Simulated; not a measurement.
Program: an electronic-structure code.

Input file:

```yaml
accuracy: low
crystal:
  lattice:
    - [10.449664, 0.0, 0.0]
    - [0.0, 5.268644, 0.0]
    - [0.0, 0.0, 19.174227]
  atoms:
    - { symbol: Li, position: [0.0438952, 0.8341635, 0.1292659] }
    - { symbol: Li, position: [0.8160845, 0.4977857, 0.1677814] }
    - { symbol: Li, position: [0.7717059, 0.9977857, 0.0907505] }
    - { symbol: Mg, position: [0.0, 0.3369321, 0.0521533] }
    - { symbol: Li, position: [0.5438952, 0.3341635, 0.1292659] }
    - { symbol: Li, position: [0.3160845, 0.9977857, 0.1677814] }
    - { symbol: Li, position: [0.2717059, 0.4977857, 0.0907505] }
    - { symbol: Mg, position: [0.5, 0.8369321, 0.0521533] }
    - { symbol: Li, position: [0.1316856, 0.8341635, 0.2834911] }
    - { symbol: Li, position: [0.9038749, 0.4977857, 0.3220066] }
    - { symbol: Li, position: [0.8594963, 0.9977857, 0.2449757] }
    - { symbol: Mg, position: [0.0877904, 0.3369321, 0.2063785] }
    - { symbol: Li, position: [0.6316856, 0.3341635, 0.2834911] }
    - { symbol: Li, position: [0.4038749, 0.9977857, 0.3220066] }
    - { symbol: Li, position: [0.3594963, 0.4977857, 0.2449757] }
    - { symbol: Mg, position: [0.5877904, 0.8369321, 0.2063785] }
    - { symbol: "N", position: [0.9095474, 0.5028254, 0.5425989] }
    - { symbol: H, position: [0.9078728, 0.5215127, 0.5963168] }
basis:
  ecutwfc: 420.0
kpoints:
  mp_grid: { grid: [2, 3, 1] }
hamiltonian:
  xc: pbe
  dispersion: d3bj
scf:
  occupations: { method: fermi_dirac, width: 0.05 }
  lower_state_search: "off"
  max_iter: 59
md:
  timestep: 0.5
  n_steps: 25
  ensemble: nvt_langevin
  initial_velocities: zero
  seed: 410001
  initial_site_velocities:
    - { site: 16, velocity: [0.0, 0.0, -0.032065] }
    - { site: 17, velocity: [0.0, 0.0, -0.032065] }
  constraints: [{ sites: [0, 2, 3, 4, 6, 7] }]
  pressure: 1.0
```

Command:

```bash
$ dft run input.yaml --threads 2 --pin off --max-ram 5120MiB --backend cpu --events-out ev --progress --plain --runs-dir out
```

Problem. Does this input run?

Solution. The input was rejected before any iteration.

```
Error: 3 input errors — fix all and re-run
  1. invalid value for `md.temperature`: is required — the nvt_* ensembles, npt_langevin and the maxwell_boltzmann velocity draw need a target temperature in K
  2. invalid value for `md.pressure`: only applies to ensemble: npt_langevin — drop it or switch ensemble
  3. invalid value for `md.initial_site_velocities`: a typed velocity only applies to ensemble: nve — a thermostat acts on every atom and takes it away within about 1/md.friction (nvt_langevin, npt_langevin) or a few md.nose_hoover.tau (nvt_nose_hoover); run nve, or drop the list
```

Time and hardware: the PBE-D3(BJ) dynamics run behind this (18 atoms in its input) lasted 0.02 s of wall time on 2 threads of Intel Xeon Platinum 8375C (Ice Lake). The host was shared with other jobs. The program was a development build.
